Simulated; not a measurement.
# ZnSb2O: from a guess to a relaxed structure

The task: take a trial cell of ZnSb2O to zero force and stress.

Computed with an electronic-structure code (DFT PBE, scalar-relativistic, plane waves, PAW, unless a step's input says otherwise).

1 further run of the same task is left out (it didn't finish).

**1. Starting point**

Symmetry: P4/mmm, No. 123, tetragonal system. The conventional cell has a = 3.365 Å, b = 3.365 Å, c = 6.635 Å, α = 90.00°, β = 90.00°, γ = 90.00°. Zn (site symmetry 4/mmm) has 8 Sb at 2.92 Å and 2 O at 3.32 Å as nearest neighbours. Around Sb (site symmetry 4mm) lie 4 O at 2.88 Å and 4 Zn at 2.92 Å and 6 Sb at 3.24 to 3.39 Å. Around O (site symmetry 4/mmm) lie 8 Sb at 2.88 Å and 2 Zn at 3.32 Å.

Structure file:

```
Zn Sb O
1.0
     3.36451    0.00000    0.00000
     0.00000    3.36451    0.00000
     0.00000    0.00000    6.63453
Zn Sb O
1 2 1
Direct
  0.50000 0.50000 0.50000
  0.00000 0.00000 0.75556
  0.00000 0.00000 0.24444
  0.50000 0.50000 0.00000
```

The cell is invented: species swapped into a database cell of Al2CoNi (P4/mmm, No. 123), with Sb on the Al sites, O on the Co sites and Zn on the Ni sites. The dimensions are guesses.

**2. The guess as it stands, on a coarse mesh**

input.yaml reads:

```yaml
crystal:
  lattice:
    - [3.36451387, 0.0, 0.0]
    - [0.0, 3.36451387, 0.0]
    - [0.0, 0.0, 6.63453195]
  atoms:
    - { symbol: Zn, position: [0.5, 0.5, 0.5] }
    - { symbol: Sb, position: [0.0, 0.0, 0.75555509] }
    - { symbol: Sb, position: [0.0, 0.0, 0.24444491] }
    - { symbol: O, position: [0.5, 0.5, 0.0] }
basis:
  ecutwfc: 420
kpoints:
  mp_grid: { grid: [6, 6, 4] }
hamiltonian:
  xc: pbe
scf:
  occupations: { method: gaussian, width: 0.1 }
  lower_state_search: "off"
output:
  forces: true
  stress: true
  eigenvalues: true
```

On the command line:

```console
$ dft run input.yaml --threads 1 --pin off --max-ram 2560MiB --backend cpu --events-out ev --progress --plain --runs-dir out
```

Standard output (excerpt; [...] marks lines left out):

```text
Warning: RAYON_NUM_THREADS=1 ignored (pool sized by the plan → 1); use --threads N
[...]
Pseudopotentials: kind: paw
Pseudopotential: Zn, paw, valence charge 12, recommended cutoff 420 eV (normal), Zn.paw
Pseudopotential: Sb, paw, valence charge 15, recommended cutoff 420 eV (normal), Sb.paw
Pseudopotential: O, paw, valence charge 6, recommended cutoff 420 eV (normal), O.paw
Functional definition: PBE
[...]
Crystal: 4 atoms, lattice volume = 75.103 Å³
Basis set: ecut = 420 eV, 1487 PW (Γ), exchange–correlation on 48×48×90 points (8 copies of the dense FFT grid, shifted against one another)
Bands: 29, of which v1, the nominal top of the filled ones, is band 24 counted from 1 (23 counted from 0)
Symmetry: 16 space group operations
Space group: P4/mmm (ITA 123), of the structure as read, at distance tolerance 4.2e-5 Å
k-points: 30 of 144
[...]
SCF iter   1: F=—  HF=-16852.234069 eV  |F-HF|=—  |Δ(HF+E_count)|=         —  Δρ=5.08e-3  dr2=2.14e-2  ethr=1.77e-3  ⟨swp⟩=6.6  Hψ=3931  notcnv=0
[...]
SCF iter   8: F=-16852.229959 eV  HF=-16852.229959 eV  |F-HF|=2.11e-8  |Δ(HF+E_count)|=   1.44e-8  Δρ=3.50e-6  dr2=2.81e-8  ethr=2.08e-10  ⟨swp⟩=6.9  Hψ=3482  notcnv=0
[...]
SCF converged after 8 iterations
Free energy (F): -16852.229959 eV
[...]
E sigma→0 (E₀):  -16852.226189 eV
Entropy (-TS):   -0.007541 eV (-1.885 meV/atom)
Fermi energy:    10.947275 eV
[...]
--- Forces (eV/Å), atoms counted from 1 ---
  atom   1  Zn     0.00000000    -0.00000000    -0.00000000
  atom   2  Sb    -0.00000000     0.00000000     1.26090939
  atom   3  Sb    -0.00000000     0.00000000    -1.26090939
  atom   4  O     -0.00000000    -0.00000000    -0.00000000
[...]
--- Stress (GPa, compression-positive) ---
       -2.011669       0.000000      -0.000000
        0.000000      -2.011669       0.000000
       -0.000000       0.000000      -0.353084
  P = ⅓ Tr σ = -1.4588 GPa (-14.588 kbar)
--- Band table (eV; the first three rows and the last of 30) ---
[...]
```

It took 4.8 s on 1 thread of Intel Xeon at 2.70GHz, shared host; peak memory 0.39 GiB.

The probe gives pressure -1.5 GPa, largest force 1.26 eV/Å, gap on this mesh none (metal). A cheap, loose relaxation comes first.

**3. Coarse relaxation**

Edit input.yaml of step 2 so:

```diff
@@ -23 +23,6 @@
   eigenvalues: true
+relax:
+  adjacent_minimum: "off"
+  f_tol: 0.04
+  max_steps: 70
+  cell: { stress_tol: 0.4 }
```

On the command line:

```console
$ dft run input.yaml --threads 1 --pin off --max-ram 2560MiB --backend cpu --events-out ev --progress --plain --runs-dir out
```

Standard output:

```text
Warning: RAYON_NUM_THREADS=1 ignored (pool sized by the plan → 1); use --threads N
Engine: dft, x86_64-unknown-linux-gnu
[... 5 set-up lines as earlier in the session ...]
  parameter kappa = 0.804
  parameter beta = 0.06672455060314922
  exchange = pbe_x(kappa = kappa, mu = beta*pi^2/3)
  correlation = pbe_c(beta = beta)
Crystal: 4 atoms, lattice volume = 75.103 Å³
Basis set: ecut = 420 eV, 1487 PW (Γ), exchange–correlation on 48×48×90 points (8 copies of the dense FFT grid, shifted against one another)
Bands: 29, of which v1, the nominal top of the filled ones, is band 24 counted from 1 (23 counted from 0)
[... 2 set-up lines as earlier in the session ...]
k-points: 30 of 144
Non-local potential: Zn, projectors of the file, l = 0: 2, l = 1: 2, l = 2: 3, l = 3: 1
Non-local potential: Sb, projectors of the file, l = 0: 2, l = 1: 2, l = 2: 2, l = 3: 2
Non-local potential: O, projectors of the file, l = 0: 2, l = 1: 2, l = 2: 1
PAW form: soft (Blöchl's): semilocal exchange-correlation on the pseudo side does not see the compensation charge
PAW one-centre angular grid: Zn, 590 points (default); XC on 64 Gauss nodes
PAW one-centre angular grid: Sb, 590 points (default); XC on 64 Gauss nodes
PAW one-centre angular grid: O, 110 points (default); XC on 64 Gauss nodes
Initial density: superposition of atomic densities (neutral atoms: chi_scale 0, normalization atom), corrected by the library's trained network
Initial wavefunctions: pseudopotential atomic-orbital guess
Functional: x = pbe(κ = 0.804, μ = 0.2195149727645171), c = pbe(β = 0.06672455060314922)
SCF iter   1: F=—  HF=-16852.234069 eV  |F-HF|=—  |Δ(HF+E_count)|=         —  Δρ=5.08e-3  dr2=2.14e-2  ethr=1.77e-3  ⟨swp⟩=6.6  Hψ=3931  notcnv=0
preconditioner: auto → Kerker (q_TF=auto, 2.532 Å⁻¹)  [metal: Δε(μ)=0.020 eV  Ē_g=18.801 eV  σ=0.100 eV  W_gap=0.11  n_scr=16 (ndim 8)  ℏωp=29.7 eV  f_vac=0.000  D(μ)=1.39/eV (n_scr^D=2)]
SCF iter   2: F=—  HF=-16852.230828 eV  |F-HF|=—  |Δ(HF+E_count)|=   3.24e-3  Δρ=2.51e-3  dr2=6.23e-3  ethr=4.47e-5  ⟨swp⟩=1.1  Hψ=1112  notcnv=0
SCF iter   3: F=—  HF=-16852.230126 eV  |F-HF|=—  |Δ(HF+E_count)|=   7.02e-4  Δρ=5.62e-4  dr2=3.08e-4  ethr=1.30e-5  ⟨swp⟩=1.5  Hψ=869  notcnv=0
SCF iter   4: F=—  HF=-16852.230042 eV  |F-HF|=—  |Δ(HF+E_count)|=   8.35e-5  Δρ=2.99e-4  dr2=7.56e-5  ethr=6.41e-7  ⟨swp⟩=2.2  Hψ=1343  notcnv=0
SCF iter   5: F=—  HF=-16852.229969 eV  |F-HF|=—  |Δ(HF+E_count)|=   7.38e-5  Δρ=1.87e-4  dr2=2.35e-5  ethr=1.57e-7  ⟨swp⟩=2.1  Hψ=1250  notcnv=0
SCF iter   6: F=—  HF=-16852.229959 eV  |F-HF|=—  |Δ(HF+E_count)|=   9.67e-6  Δρ=3.93e-5  dr2=1.13e-6  ethr=4.89e-8  ⟨swp⟩=2.1  Hψ=1244  notcnv=0
SCF iter   7: F=—  HF=-16852.229959 eV  |F-HF|=—  |Δ(HF+E_count)|=   1.06e-7  Δρ=1.43e-5  dr2=1.67e-7  ethr=2.35e-9  ⟨swp⟩=3.0  Hψ=1600  notcnv=0
SCF iter   8: F=-16852.229959 eV  HF=-16852.229959 eV  |F-HF|=2.11e-8  |Δ(HF+E_count)|=   1.44e-8  Δρ=3.50e-6  dr2=2.81e-8  ethr=2.08e-10  ⟨swp⟩=6.9  Hψ=3481  notcnv=0
SCF 1 converged in 8 iterations: F = -16852.229959 eV  dr2 = 2.81e-8
relax step   1: F+E_penalty+E_count = -16852.22995901 eV  Δ(F+E_penalty+E_count) = +0.000e0 eV  max|allowed force component| = 1.261e0 eV/Å  Δτ_max = 0.0000 Å  P = -1.459 GPa  Ω = 75.103 Å³  (8 SCF iters, dr2 threshold 1.00e-7 eV, accepted)
Crystal: 4 atoms, lattice volume = 73.074 Å³
Basis set: ecut = 420 eV, 1447 PW (Γ), exchange–correlation on 48×48×90 points (8 copies of the dense FFT grid, shifted against one another)
Initial density: handed on by an earlier stage of this run
Initial wavefunctions: those handed on with the density
iter 1 solved again at ethr=1.59e-4 eV; its pass at ethr=3.10e-3 eV (dr2=7.62e-2 eV) is discarded
SCF iter   1: F=—  HF=-16852.531787 eV  |F-HF|=—  |Δ(HF+E_count)|=         —  Δρ=1.02e-2  dr2=7.58e-2  ethr=1.59e-4  ⟨swp⟩=1.0  Hψ=5029  notcnv=0
preconditioner: auto → Kerker (q_TF=auto, 2.544 Å⁻¹)  [metal: Δε(μ)=0.081 eV  Ē_g=18.981 eV  σ=0.100 eV  W_gap=0.43  n_scr=16 (ndim 8)  ℏωp=30.1 eV  f_vac=0.000  D(μ)=1.62/eV (n_scr^D=8)]
SCF iter   2: F=—  HF=-16852.522444 eV  |F-HF|=—  |Δ(HF+E_count)|=   9.34e-3  Δρ=5.85e-3  dr2=2.78e-2  ethr=1.58e-4  ⟨swp⟩=1.0  Hψ=870  notcnv=0
SCF iter   3: F=—  HF=-16852.519941 eV  |F-HF|=—  |Δ(HF+E_count)|=   2.50e-3  Δρ=3.34e-3  dr2=5.38e-3  ethr=5.79e-5  ⟨swp⟩=2.0  Hψ=1270  notcnv=0
SCF iter   4: F=—  HF=-16852.516857 eV  |F-HF|=—  |Δ(HF+E_count)|=   3.08e-3  Δρ=8.98e-4  dr2=7.45e-4  ethr=1.12e-5  ⟨swp⟩=2.0  Hψ=1285  notcnv=0
SCF iter   5: F=—  HF=-16852.516790 eV  |F-HF|=—  |Δ(HF+E_count)|=   6.67e-5  Δρ=2.47e-4  dr2=7.01e-5  ethr=1.55e-6  ⟨swp⟩=2.4  Hψ=1357  notcnv=0
SCF iter   6: F=—  HF=-16852.516744 eV  |F-HF|=—  |Δ(HF+E_count)|=   4.55e-5  Δρ=7.23e-5  dr2=4.74e-6  ethr=1.46e-7  ⟨swp⟩=2.0  Hψ=1200  notcnv=0
SCF iter   7: F=—  HF=-16852.516744 eV  |F-HF|=—  |Δ(HF+E_count)|=   2.38e-8  Δρ=2.21e-5  dr2=8.52e-7  ethr=9.88e-9  ⟨swp⟩=2.5  Hψ=1572  notcnv=0
SCF iter   8: F=-16852.516744 eV  HF=-16852.516744 eV  |F-HF|=5.27e-8  |Δ(HF+E_count)|=   1.40e-7  Δρ=6.43e-6  dr2=8.28e-8  ethr=8.33e-10  ⟨swp⟩=6.9  Hψ=3549  notcnv=0
SCF 2 converged in 8 iterations: F = -16852.516744 eV  dr2 = 8.28e-8
relax step   2: F+E_penalty+E_count = -16852.51674428 eV  Δ(F+E_penalty+E_count) = -2.868e-1 eV  max|allowed force component| = 1.329e-2 eV/Å  Δτ_max = 0.1950 Å  P = +1.449 GPa  Ω = 73.074 Å³  energy of the carried Pulay correction = +2.898e-3 eV  (8 SCF iters, dr2 threshold 4.00e-7 eV, accepted)
Crystal: 4 atoms, lattice volume = 74.854 Å³
Basis set: ecut = 420 eV, 1463 PW (Γ), exchange–correlation on 48×48×90 points (8 copies of the dense FFT grid, shifted against one another)
iter 1 solved again at ethr=5.03e-5 eV; its pass at ethr=3.10e-3 eV (dr2=2.41e-2 eV) is discarded
SCF iter   1: F=—  HF=-16852.596554 eV  |F-HF|=—  |Δ(HF+E_count)|=         —  Δρ=4.77e-3  dr2=2.43e-2  ethr=5.03e-5  ⟨swp⟩=1.1  Hψ=5183  notcnv=0
preconditioner: auto → Kerker (q_TF=auto, 2.534 Å⁻¹)  [metal: Δε(μ)=0.028 eV  Ē_g=18.842 eV  σ=0.100 eV  W_gap=0.15  n_scr=16 (ndim 8)  ℏωp=29.7 eV  f_vac=0.000  D(μ)=2.10/eV (n_scr^D=16)]
SCF iter   2: F=—  HF=-16852.594779 eV  |F-HF|=—  |Δ(HF+E_count)|=   1.78e-3  Δρ=2.39e-3  dr2=7.79e-3  ethr=5.03e-5  ⟨swp⟩=1.1  Hψ=872  notcnv=0
SCF iter   3: F=—  HF=-16852.594139 eV  |F-HF|=—  |Δ(HF+E_count)|=   6.40e-4  Δρ=7.33e-4  dr2=3.78e-4  ethr=1.62e-5  ⟨swp⟩=2.2  Hψ=1143  notcnv=0
SCF iter   4: F=—  HF=-16852.594045 eV  |F-HF|=—  |Δ(HF+E_count)|=   9.39e-5  Δρ=4.24e-4  dr2=2.06e-4  ethr=7.88e-7  ⟨swp⟩=2.4  Hψ=1206  notcnv=0
SCF iter   5: F=—  HF=-16852.593999 eV  |F-HF|=—  |Δ(HF+E_count)|=   4.65e-5  Δρ=1.33e-4  dr2=4.05e-5  ethr=4.30e-7  ⟨swp⟩=2.0  Hψ=1097  notcnv=0
SCF iter   6: F=—  HF=-16852.593992 eV  |F-HF|=—  |Δ(HF+E_count)|=   6.73e-6  Δρ=3.70e-5  dr2=2.57e-6  ethr=8.44e-8  ⟨swp⟩=2.0  Hψ=1160  notcnv=0
SCF iter   7: F=-16852.593992 eV  HF=-16852.593992 eV  |F-HF|=5.27e-8  |Δ(HF+E_count)|=   3.36e-8  Δρ=9.04e-6  dr2=1.07e-7  ethr=8.33e-10  ⟨swp⟩=4.5  Hψ=4070  notcnv=0
SCF 3 converged in 7 iterations: F = -16852.593992 eV  dr2 = 1.07e-7
relax step   3: F+E_penalty+E_count = -16852.59399169 eV  Δ(F+E_penalty+E_count) = -7.725e-2 eV  max|allowed force component| = 1.954e-1 eV/Å  Δτ_max = 0.0392 Å  P = -0.420 GPa  Ω = 74.854 Å³  energy of the carried Pulay correction = +3.513e-4 eV  (7 SCF iters, dr2 threshold 4.00e-7 eV, accepted)
[... 12 lines left out ...]
relax step   4: F+E_penalty+E_count = -16852.59544820 eV  Δ(F+E_penalty+E_count) = -1.457e-3 eV  max|allowed force component| = 5.316e-1 eV/Å  Δτ_max = 0.0852 Å  P = +2.184 GPa  Ω = 74.073 Å³  energy of the carried Pulay correction = +1.461e-3 eV  (7 SCF iters, dr2 threshold 4.00e-7 eV, accepted)
[... 12 lines left out ...]
relax step   5: F+E_penalty+E_count = -16852.62166987 eV  Δ(F+E_penalty+E_count) = -2.622e-2 eV  max|allowed force component| = 5.458e-2 eV/Å  Δτ_max = 0.0521 Å  P = -0.160 GPa  Ω = 74.976 Å³  energy of the carried Pulay correction = +1.786e-4 eV  (7 SCF iters, dr2 threshold 4.00e-7 eV, accepted)
[... 11 lines left out ...]
relax step   6: F+E_penalty+E_count = -16852.62402808 eV  Δ(F+E_penalty+E_count) = -2.358e-3 eV  max|allowed force component| = 1.257e-2 eV/Å  Δτ_max = 0.0106 Å  P = -0.003 GPa  Ω = 74.992 Å³  energy of the carried Pulay correction = +1.560e-4 eV  (6 SCF iters, dr2 threshold 4.00e-7 eV, accepted)
[... 11 lines left out ...]
relax step   7: F+E_penalty+E_count = -16852.63034172 eV  Δ(F+E_penalty+E_count) = -6.314e-3 eV  max|allowed force component| = 1.366e-2 eV/Å  Δτ_max = 0.0000 Å  P = +0.090 GPa  Ω = 74.992 Å³  stress off target by 4.06e-1 GPa  SCF on the basis re-selected at this cell (its energy is not comparable with the rows above)  (6 SCF iters)
[... 12 lines left out ...]
relax step   8: F+E_penalty+E_count = -16852.63086030 eV  Δ(F+E_penalty+E_count) = -5.186e-4 eV  max|allowed force component| = 1.089e-3 eV/Å  Δτ_max = 0.0005 Å  P = -0.002 GPa  Ω = 75.041 Å³  energy of the carried Pulay correction = -6.581e-5 eV  (6 SCF iters, dr2 threshold 4.00e-7 eV, accepted)
Basis set: ecut = 420 eV, 1449 PW (Γ), exchange–correlation on 48×48×100 points (8 copies of the dense FFT grid, shifted against one another)
iter 1 solved again at ethr=1.79e-7 eV; its pass at ethr=3.10e-3 eV (dr2=8.58e-5 eV) is discarded
SCF iter   1: F=—  HF=-16852.630934 eV  |F-HF|=—  |Δ(HF+E_count)|=         —  Δρ=7.34e-5  dr2=1.99e-7  ethr=1.79e-7  ⟨swp⟩=3.0  Hψ=6070  notcnv=0
preconditioner: auto → Kerker (q_TF=auto, 2.532 Å⁻¹)  [metal: Δε(μ)=0.039 eV  Ē_g=18.833 eV  σ=0.100 eV  W_gap=0.21  n_scr=16 (ndim 8)  ℏωp=29.7 eV  f_vac=0.000  D(μ)=1.55/eV (n_scr^D=4)]
SCF iter   2: F=—  HF=-16852.630927 eV  |F-HF|=—  |Δ(HF+E_count)|=   7.46e-6  Δρ=3.73e-5  dr2=6.80e-8  ethr=4.14e-10  ⟨swp⟩=2.3  Hψ=1597  notcnv=0
SCF iter   3: F=—  HF=-16852.630932 eV  |F-HF|=—  |Δ(HF+E_count)|=   5.44e-6  Δρ=1.03e-5  dr2=3.06e-8  ethr=1.42e-10  ⟨swp⟩=2.0  Hψ=1153  notcnv=0
SCF iter   4: F=—  HF=-16852.630932 eV  |F-HF|=—  |Δ(HF+E_count)|=   2.96e-7  Δρ=3.38e-6  dr2=6.53e-9  ethr=6.37e-11  ⟨swp⟩=2.0  Hψ=1101  notcnv=0
iter 5 did not close the SCF: its close was put off for the readings that it lacked (scf_convergence_deferred on its scf_iter line)
SCF iter   5: F=-16852.630932 eV  HF=-16852.630932 eV  |F-HF|=1.67e-10  |Δ(HF+E_count)|=   4.08e-8  Δρ=7.11e-7  dr2=5.24e-10  ethr=1.36e-11  ⟨swp⟩=1.9  Hψ=959  notcnv=0
SCF iter   6: F=-16852.630932 eV  HF=-16852.630932 eV  |F-HF|=1.09e-11  |Δ(HF+E_count)|=  5.28e-10  Δρ=2.55e-7  dr2=4.05e-11  ethr=1.09e-12  ⟨swp⟩=2.2  Hψ=3014  notcnv=0
SCF 9 converged in 6 iterations: F = -16852.630932 eV  dr2 = 4.05e-11
relax step   9: F+E_penalty+E_count = -16852.63093249 eV  Δ(F+E_penalty+E_count) = -7.219e-5 eV  max|allowed force component| = 1.109e-3 eV/Å  Δτ_max = 0.0000 Å  P = -0.002 GPa  Ω = 75.041 Å³  stress off target by 6.11e-2 GPa  SCF on the basis re-selected at this cell (its energy is not comparable with the rows above)  (6 SCF iters)
basis re-selected at this cell: Δ(F+E_penalty+E_count) = -7.219e-5 eV, ΔP = +0.000 GPa vs the last step (what re-selecting the basis moved, of the pressure what is left beyond the Pulay correction that the steps carried, after the strain that the cell walked since its last selection, with what the two solves' SCF thresholds leave and, on support functions, any second-order correction that the steps lacked; it is no measure of the basis error at this ecutwfc). The dense FFT grid was sized anew with the basis: this SCF ran on 24×24×50 points, the steps before it on 24×24×48, so part of this shift can come from that change (see relax.cell in the input reference). This SCF's stress stands 6.11e-2 GPa from its target on what of the cell is left free (relax.cell.stress_tol is 4.00e-1 GPa) and its largest allowed force component is 1.11e-3 eV/Å (relax.f_tol is 4.00e-2 eV/Å): within both
SCF converged after 6 iterations
Free energy (F): -16852.630932 eV
Harris-Foulkes:  -16852.630932 eV  (|F-HF|=1.09e-11)
Internal energy: -16852.623175 eV  (E = F + TS)
E sigma→0 (E₀):  -16852.627054 eV
Entropy (-TS):   -0.007757 eV (-1.939 meV/atom)
Fermi energy:    11.325342 eV
--- Per-component energies (eV) ---
  E_band       = -227.859551
  E_kinetic    = 715.440613
  E_local      = -4632.914151  (includes V_loc(G=0)·N_el)
  E_nonlocal   = 1383.330045
  E_hartree    = 2028.782554
  E_xc         = -487.353420
  E_vxc        = -337.722640  (∫ρ·V_xc dr)
  E_paw        = -11131.739911  (= ΣΔE_a)
  E_vpaw       = -1413.560440  (= ΣTr[D̂ρ^β])
  E_aug_tail   = 0.001910  (compensation charges beyond the density's cutoff)
  E_ewald      = -4728.170815
  E_smearing   = -0.007757  (= −TS)
  E_closure    = 0.000000  (closes the sum)
  Σ components = -16852.630932   (vs F -16852.630932, Δ=0.00e0)
--- Forces (eV/Å), atoms counted from 1 ---
  atom   1  Zn     0.00000000    -0.00000000     0.00000000
  atom   2  Sb    -0.00000000     0.00000000     0.00110905
  atom   3  Sb     0.00000000    -0.00000000    -0.00110905
  atom   4  O     -0.00000000     0.00000000     0.00000000
  max |Σ_I F_I| component: 2.17e-19 eV/Å
--- Stress (GPa, compression-positive) ---
       -0.032957      -0.000000      -0.000000
       -0.000000      -0.032957       0.000000
       -0.000000       0.000000       0.061133
  P = ⅓ Tr σ = -0.0016 GPa (-0.016 kbar)
--- Band table (eV; the first three rows and the last of 30) ---
  k-point 0: bands = ["-18.2925", "-18.2866", "-18.2676", "-18.1668", "-18.1668", "-18.1623", "-18.1584", "-18.1280", "-18.1234", "-18.1234", "-6.7615", "0.1306", "0.4101", "3.9848", "4.0197", "4.2342", "4.2342", "4.3250", "5.4977", "8.3859", "8.3859", "8.4928", "12.7748", "13.0259", "14.6593", "14.6593", "14.9932", "14.9932", "17.3659"]
  k-point 1: bands = ["-18.2925", "-18.2866", "-18.2665", "-18.1666", "-18.1666", "-18.1623", "-18.1584", "-18.1291", "-18.1236", "-18.1236", "-6.7595", "-0.0793", "0.6133", "3.9848", "4.0191", "4.2335", "4.2335", "4.3250", "5.7719", "8.2873", "8.3939", "8.3939", "11.0489", "14.3723", "14.3723", "15.2938", "15.2938", "15.4174", "17.4694"]
  k-point 2: bands = ["-18.2925", "-18.2867", "-18.2653", "-18.1664", "-18.1664", "-18.1623", "-18.1585", "-18.1303", "-18.1239", "-18.1239", "-6.7574", "-0.2040", "0.7306", "3.9848", "4.0183", "4.2327", "4.2327", "4.3250", "6.1551", "7.9282", "8.4018", "8.4018", "10.4116", "14.2096", "14.2096", "15.4698", "15.4698", "17.2699", "17.6321"]
  k-point 29: bands = ["-18.2334", "-18.2239", "-18.2092", "-18.1991", "-18.1991", "-18.1514", "-18.1514", "-18.1272", "-18.1241", "-18.0683", "-5.8046", "3.3785", "3.5847", "3.9732", "3.9732", "4.2464", "4.4400", "5.4194", "5.6929", "5.6929", "8.1103", "8.1252", "8.1252", "10.7584", "11.0281", "11.4385", "11.4385", "13.7637", "13.8146"]
--- Relaxed structure (7 steps of the walk, 7 accepted, 2 SCFs on fresh bases) ---
  F+E_penalty+E_count = -16852.63093249 eV   max|allowed force component| = 1.109e-3 eV/Å   (the final SCF, on the basis selected at the relaxed cell)
  cell:  # Å, volume = 75.0409 Å³
    - [3.2261567569601928, -9.982926033787987e-34, 7.467996036999738e-33]
    - [-9.982926033787987e-34, 3.2261567569601928, 6.143339097715685e-34]
    - [1.336340555187932e-32, 1.2114136275942558e-33, 7.209868372138798]
  atoms:
    - { symbol: Zn, position: [0.5, 0.5, 0.5] }
    - { symbol: Sb, position: [3.050301615924927e-34, 1.5059681860620139e-34, 0.7973618988219283] }
    - { symbol: Sb, position: [8.846095496913933e-34, 1.5059681860620147e-34, 0.20263810117807166] }
    - { symbol: O, position: [0.5, 0.5, -2.614688555349873e-19] }
```

Wall time 46 s (1 thread of Intel Xeon at 2.70GHz, shared host); peak memory 0.41 GiB.

Relaxation path:

| step | energy from step 1 (eV/cell) | largest force component (eV/Å) | pressure (GPa) | volume (Å³) |
| --- | --- | --- | --- | --- |
| 1 | 0.0000 | 1.2609 | -1.46 | 75.10 |
| 2 | -0.2868 | 0.0133 | 1.45 | 73.07 |
| 3 | -0.3640 | 0.1954 | -0.42 | 74.85 |
| 4 | -0.3655 | 0.5316 | 2.18 | 74.07 |
| 5 | -0.3917 | 0.0546 | -0.16 | 74.98 |
| 6 | -0.3941 | 0.0126 | 0.00 | 74.99 |
| 7 | -0.4004 | 0.0137 | 0.09 | 74.99 |
| 8 | -0.4009 | 0.0011 | 0.00 | 75.04 |
| 9 | -0.4010 | 0.0011 | 0.00 | 75.04 |

Step 1 is the start. Steps 7, 9 each repeat the geometry before them on a plane-wave basis chosen anew, so the energy can jump there without any move.

|  | before | after | change |
| --- | --- | --- | --- |
| a (Å) | 3.365 | 3.226 | -4.1 % |
| b (Å) | 3.365 | 3.226 | -4.1 % |
| c (Å) | 6.635 | 7.210 | +8.7 % |
| volume (Å³/atom) | 18.78 | 18.76 | -0.1 % |
| shortest distance (Å) | 2.879 | 2.709 | -5.9 % |
| space group (0.01 Å) | P4/mmm | P4/mmm | same |

The run keeps the 16 symmetry operations of the start, so it could not have lowered the symmetry.

(Continued in part 2 of 2.)
